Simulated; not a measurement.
# CH7BOSi: a spread of methods and bases, part 2 of 2

Gaussian basis; the settings change from run to run. The steps go on from the part before.

### Step 6. PBE0-DH/def2-TZVPP

Set apart from the defaults: density fitting with def2-universal-jkfit.

in.yaml

```yaml
crystal:
  periodic: [false, false, false]
  atoms:
    - {symbol: B, position_ang: [-0.483633, 1.648992, 0.875571]}
    - {symbol: Si, position_ang: [0.411376, -0.064783, 0.347880]}
    - {symbol: C, position_ang: [-0.155958, -0.652789, -1.340250]}
    - {symbol: O, position_ang: [0.133771, -1.213682, 1.510989]}
    - {symbol: H, position_ang: [-1.083403, 1.796768, 1.899041]}
    - {symbol: H, position_ang: [-0.412629, 2.594186, 0.142302]}
    - {symbol: H, position_ang: [1.883678, 0.209956, 0.251310]}
    - {symbol: H, position_ang: [0.057405, 0.105878, -2.097962]}
    - {symbol: H, position_ang: [-1.229329, -0.855861, -1.351892]}
    - {symbol: H, position_ang: [0.364901, -1.569779, -1.628924]}
    - {symbol: H, position_ang: [0.579122, -2.055986, 1.412536]}
basis:
  gaussian: {orbitals: def2-TZVPP, fitting: {mean_field: def2-universal-jkfit}}
hamiltonian: {xc: {name: PBE0-DH}}
output: {forces: true}
```

Started as:

```sh
> dft run in.yaml --threads 2 --pin off --events-out ev --progress --plain --max-ram 4352MiB
```

Log, cut to the lines that bear on the results:

```text
Functional definition: PBE0-DH
  name "PBE0-DH"
  cite "Brémond & Adamo, J. Chem. Phys. 135, 024106 (2011) doi:10.1063/1.3604569"
  cite "Perdew, Burke & Ernzerhof, Phys. Rev. Lett. 77, 3865 (1996) doi:10.1103/PhysRevLett.77.3865"
[...]
481 factors; integrals over basis functions are off by at most 1.1e0 eV
[...]
mean field -11743.31528979 eV, -431.5588769948 hartree, gradient 5.2e-6 eV, S^2 0.000000; 0 other end points of the search recorded, 0 dependent functions left out
8 core orbitals not correlated: weight in the atoms' cores, before any rotation towards them, 1.000 or more for the frozen orbitals, at most 0.000 for the correlated occupied ones
reference -11743.31531290 eV, -431.5588778441 hartree; 12, 12 occupied and 213, 213 virtual orbitals, 481 factors
second order -21.32258451 eV of doubles, -0.00000000 eV of singles
[...]
Atom 1 at     0.411376    -0.064783     0.347880 Å, force     0.064319    -0.138213     0.015529 eV/Å
Atom 2 at    -0.155958    -0.652789    -1.340250 Å, force    -0.013715    -0.020055    -0.032834 eV/Å
Atom 3 at     0.133771    -1.213682     1.510989 Å, force     0.184948    -0.154770    -0.169539 eV/Å
Atom 4 at    -1.083403     1.796768     1.899041 Å, force     0.052283    -0.012287    -0.088901 eV/Å
Atom 5 at    -0.412629     2.594186     0.142302 Å, force    -0.006508    -0.079862     0.063395 eV/Å
Atom 6 at     1.883678     0.209956     0.251310 Å, force    -0.115675    -0.028252     0.014120 eV/Å
Atom 7 at     0.057405     0.105878    -2.097962 Å, force    -0.028559    -0.100317     0.100269 eV/Å
Atom 8 at    -1.229329    -0.855861    -1.351892 Å, force     0.141734     0.025969    -0.001417 eV/Å
Atom 9 at     0.364901    -1.569779    -1.628924 Å, force    -0.071557     0.122644     0.036644 eV/Å
Atom 10 at     0.579122    -2.055986     1.412536 Å, force    -0.154767     0.294795     0.031687 eV/Å
Dipole moment:     0.075800    -0.181448    -0.229517 e Å
```

Wall time 37 s (2 threads of AMD EPYC, shared host); peak memory 0.57 GiB.

Largest force 0.334 eV/Å, dipole 1.45 D.

### Step 7. SPW92/aug-pcseg-2

Options: unrestricted orbitals, atoms shaken by 0.08 Å.

in.yaml

```yaml
crystal:
  periodic: [false, false, false]
  atoms:
    - {symbol: B, position_ang: [-0.677983, 1.650338, 0.987377]}
    - {symbol: Si, position_ang: [0.427129, -0.202623, 0.209822]}
    - {symbol: C, position_ang: [-0.212553, -0.725136, -1.319929]}
    - {symbol: O, position_ang: [0.008555, -1.186070, 1.526465]}
    - {symbol: H, position_ang: [-1.119134, 1.883433, 1.847866]}
    - {symbol: H, position_ang: [-0.360103, 2.651231, 0.091716]}
    - {symbol: H, position_ang: [1.816212, 0.253313, 0.249157]}
    - {symbol: H, position_ang: [0.005113, 0.194433, -2.130582]}
    - {symbol: H, position_ang: [-1.218267, -0.840137, -1.378578]}
    - {symbol: H, position_ang: [0.446519, -1.791570, -1.756720]}
    - {symbol: H, position_ang: [0.696989, -2.171727, 1.340100]}
basis:
  gaussian: {orbitals: aug-pcseg-2}
magnetization: {spin_polarized: true, initial_magnetization: 0}
hamiltonian: {xc: {name: SPW92}}
```

The command is unchanged.

Log:

```text
Functional definition: SPW92
  name "SPW92"
  cite "Dirac, Proc. Camb. Phil. Soc. 26, 376 (1930) doi:10.1017/S0305004100016108"
  cite "Slater, Phys. Rev. 81, 385 (1951) doi:10.1103/PhysRev.81.385"
  cite "Perdew & Wang, Phys. Rev. B 45, 13244 (1992) doi:10.1103/PhysRevB.45.13244"
  exchange = slater_x
  correlation = pw_c
1360 factors; their error is unknown
mean field evaluation 1: about -11667.7150 eV, gradient 6.3e1 eV
mean field evaluation 2: about -11577.0022 eV, gradient 1.4e2 eV
mean field evaluation 4: about -11684.6520 eV, gradient 1.2e1 eV
mean field evaluation 8: about -11685.3651 eV, gradient 1.5e-1 eV
mean field evaluation 16: about -11685.3188 eV, gradient 8.8e-3 eV
mean field -11685.31884167 eV, -429.4275468378 hartree, gradient 7.0e-5 eV, S^2 0.000000; 0 other end points of the search recorded, 0 dependent functions left out
reference -11685.31891703 eV, -429.4275496071 hartree; 20, 20 occupied and 329, 329 virtual orbitals, 1360 factors
Total energy: -11685.31891703 eV, -429.4275496071 hartree
```

Run time: 26 s. Hardware: 2 threads of AMD EPYC, shared host; peak memory 0.62 GiB.

⟨S²⟩ 0.000.

### Step 8. wB97M-V/aug-cc-pVDZ

This run has a grid of angular degree 47, a point charge of 1.00 e beside it.

in.yaml

```yaml
crystal:
  periodic: [false, false, false]
  atoms:
    - {symbol: B, position_ang: [-0.483633, 1.648992, 0.875571]}
    - {symbol: Si, position_ang: [0.411376, -0.064783, 0.347880]}
    - {symbol: C, position_ang: [-0.155958, -0.652789, -1.340250]}
    - {symbol: O, position_ang: [0.133771, -1.213682, 1.510989]}
    - {symbol: H, position_ang: [-1.083403, 1.796768, 1.899041]}
    - {symbol: H, position_ang: [-0.412629, 2.594186, 0.142302]}
    - {symbol: H, position_ang: [1.883678, 0.209956, 0.251310]}
    - {symbol: H, position_ang: [0.057405, 0.105878, -2.097962]}
    - {symbol: H, position_ang: [-1.229329, -0.855861, -1.351892]}
    - {symbol: H, position_ang: [0.364901, -1.569779, -1.628924]}
    - {symbol: H, position_ang: [0.579122, -2.055986, 1.412536]}
basis:
  gaussian: {orbitals: aug-cc-pVDZ, final_grid: {core_spheres: 20, valence_spheres: 16, degree: 47}, point_charges: [{charge: 1.00, position_ang: [6.344, 0.348, -0.443]}]}
hamiltonian: {xc: {name: wB97M-V}}
```

The command is unchanged.

Log, cut to the lines that bear on the results:

```text
Functional definition: wB97M-V
  name "wB97M-V"
  cite "Mardirossian & Head-Gordon, J. Chem. Phys. 144, 214110 (2016) doi:10.1063/1.4952647"
  cite "Becke, J. Chem. Phys. 107, 8554 (1997) doi:10.1063/1.475007"
  cite "Vydrov & Van Voorhis, J. Chem. Phys. 133, 244103 (2010) doi:10.1063/1.3521275"
  # Of w^i u^j: cxij and so on, Table III.
[...]
  gx(w, u) = 1 - cx + cx01*u + cx10*w
  gss(w, u) = css00 + css04*u^4 + css10*w + css20*w^2 + css43*w^4*u^3
  gos(w, u) = cos00 + cos10*w + (cos20 + cos21*u)*w^2 + (cos60 + cos61*u)*w^6
[...]
      + integral(e_c_pw_mod_opposite_spin*gos(b97_w_opposite, b97_u_opposite)) + vv10(b, c)
1387 factors; their error is unknown
669 factors; integrals over basis functions are off by at most 7.8e-6 eV
[...]
mean field -11750.10242384 eV, -431.8082995706 hartree, gradient 6.6e-5 eV, S^2 0.000000; 0 other end points of the search recorded, 0 dependent functions left out
reference -11750.10252558 eV, -431.8083033097 hartree; 20, 20 occupied and 139, 139 virtual orbitals, 1387 factors
Total energy: -11750.10252558 eV, -431.8083033097 hartree
```

Wall time 30 s (2 threads of AMD EPYC, shared host); peak memory 0.41 GiB.

### Step 9. PBE/def2-SVPD

Options: multiplicity 3, D4 dispersion.

in.yaml: that of step 8 with these lines changed.

```diff
@@ -15,3 +15,4 @@
 basis:
-  gaussian: {orbitals: aug-cc-pVDZ, final_grid: {core_spheres: 20, valence_spheres: 16, degree: 47}, point_charges: [{charge: 1.00, position_ang: [6.344, 0.348, -0.443]}]}
-hamiltonian: {xc: {name: wB97M-V}}
+  gaussian: {orbitals: def2-SVPD}
+magnetization: {spin_polarized: true, initial_magnetization: 2}
+hamiltonian: {xc: {name: PBE}, dispersion: d4}
```

Launched as before.

Log:

```text
Functional definition: PBE
  name "PBE"
  cite "Perdew, Burke & Ernzerhof, Phys. Rev. Lett. 77, 3865 (1996) doi:10.1103/PhysRevLett.77.3865"
  parent pbe
  parameter kappa = 0.804
  parameter beta = 0.06672455060314922
  exchange = pbe_x(kappa = kappa, mu = beta*pi^2/3)
  correlation = pbe_c(beta = beta)
1189 factors; their error is unknown
mean field evaluation 1: about -11721.2901 eV, gradient 5.5e1 eV
mean field evaluation 2: about -11672.8808 eV, gradient 1.1e2 eV
mean field evaluation 4: about -11734.4532 eV, gradient 8.3e0 eV
mean field evaluation 8: about -11734.9326 eV, gradient 1.3e-1 eV
mean field evaluation 16: about -11734.8947 eV, gradient 1.0e-3 eV
mean field -11734.89474916 eV, -431.2494278345 hartree, gradient 1.2e-5 eV, S^2 2.004544; 2 other end points of the search recorded, 0 dependent functions left out
reference -11734.89480171 eV, -431.2494297656 hartree; 21, 19 occupied and 122, 124 virtual orbitals, 1189 factors
Total energy: -11735.08607401 eV, -431.2564588929 hartree
```

It took 21 s on 2 threads of AMD EPYC, shared host.

⟨S²⟩ 2.005.

### Step 10. HSE06/aug-pcseg-2

Options: D3(BJ) dispersion.

in.yaml: that of step 9 with these lines changed.

```diff
@@ -15,4 +15,3 @@
 basis:
-  gaussian: {orbitals: def2-SVPD}
-magnetization: {spin_polarized: true, initial_magnetization: 2}
-hamiltonian: {xc: {name: PBE}, dispersion: d4}
+  gaussian: {orbitals: aug-pcseg-2}
+hamiltonian: {xc: {name: HSE06}, dispersion: d3bj}
```

The command is unchanged.

Log, cut to the lines that bear on the results:

```text
Functional definition: HSE06
  name "HSE06"
  cite "Heyd, Scuseria & Ernzerhof, J. Chem. Phys. 118, 8207 (2003) doi:10.1063/1.1564060"
  cite "Krukau, Vydrov, Izmaylov & Scuseria, J. Chem. Phys. 125, 224106 (2006) doi:10.1063/1.2404663"
  cite "Heyd & Scuseria, J. Chem. Phys. 120, 7274 (2004) doi:10.1063/1.1668634"
  cite "Ernzerhof & Perdew, J. Chem. Phys. 109, 3313 (1998) doi:10.1063/1.476928"
  cite "Perdew, Burke & Ernzerhof, Phys. Rev. Lett. 77, 3865 (1996) doi:10.1103/PhysRevLett.77.3865"
  parent pbe
[...]
  # The whole range is PBE's own exchange, as in plane waves. The composition of these papers is wPBEh.
[...]
1370 factors; their error is unknown
192 factors; integrals over basis functions are off by at most 2.1e-6 eV
[...]
mean field -11746.05593196 eV, -431.6595937368 hartree, gradient 7.2e-5 eV, S^2 0.000000; 0 other end points of the search recorded, 0 dependent functions left out
reference -11746.05600110 eV, -431.6595962778 hartree; 20, 20 occupied and 329, 329 virtual orbitals, 1370 factors
Total energy: -11746.19147888 eV, -431.6645749942 hartree
```

Run time: 37 s. Hardware: 2 threads of AMD EPYC, shared host; peak memory 0.86 GiB.

### Step 11. All runs side by side

| level | charge | multiplicity | geometry | functions | energy (eV) | time |
| --- | --- | --- | --- | --- | --- | --- |
| SPW92/def2-SVP | 0 | 1 | relaxed, point charge | 95 | -11681.235 | 3.8 s |
| B2PLYP/def2-SVP | 0 | 1 | relaxed | 95 | -11739.110 | 19 s |
| wB97X/6-31G | 1 | 2 | relaxed | 54 | -11737.994 | 53 s |
| PBE/aug-cc-pVDZ | 0 | 1 | relaxed | 159 | -11760.046 | 42 s |
| PBE0-DH/def2-TZVPP | 0 | 1 | relaxed | 233 | -11745.981 | 37 s |
| SPW92/aug-pcseg-2 | 0 | 1 | shaken | 349 | -11685.319 | 26 s |
| wB97M-V/aug-cc-pVDZ | 0 | 1 | relaxed, point charge | 159 | -11750.103 | 30 s |
| PBE/def2-SVPD | 0 | 3 | relaxed | 143 | -11735.086 | 21 s |
| HSE06/aug-pcseg-2 | 0 | 1 | relaxed | 349 | -11746.191 | 37 s |

### Step 12. What came out

This closing draws on all 2 parts.

```
                                         quantity                  value
                                             runs                      9
                                         quickest  SPW92/def2-SVP, 3.8 s
                                          slowest      wB97X/6-31G, 53 s
spread of total energies, same state and geometry                20.9 eV
                  dipole, same state and geometry         1.45 to 1.50 D
```

**Reading.** Run time spans a factor of 14, from SPW92/def2-SVP to wB97X/6-31G. The jobs differ in tasks and options as well as level. Some of these runs are scalar-relativistic and others not, which shifts the totals of all-electron atoms past neon by eV; core potentials, where a basis has them, take the core out of the total altogether. At the PBE0-D4/def2-TZVP geometry and in the same state, runs without warnings or point charges leave forces up to 1.58 eV/Å (PBE/aug-cc-pVDZ). At that geometry and state the dipole changes by 3 % between the lowest and highest value.
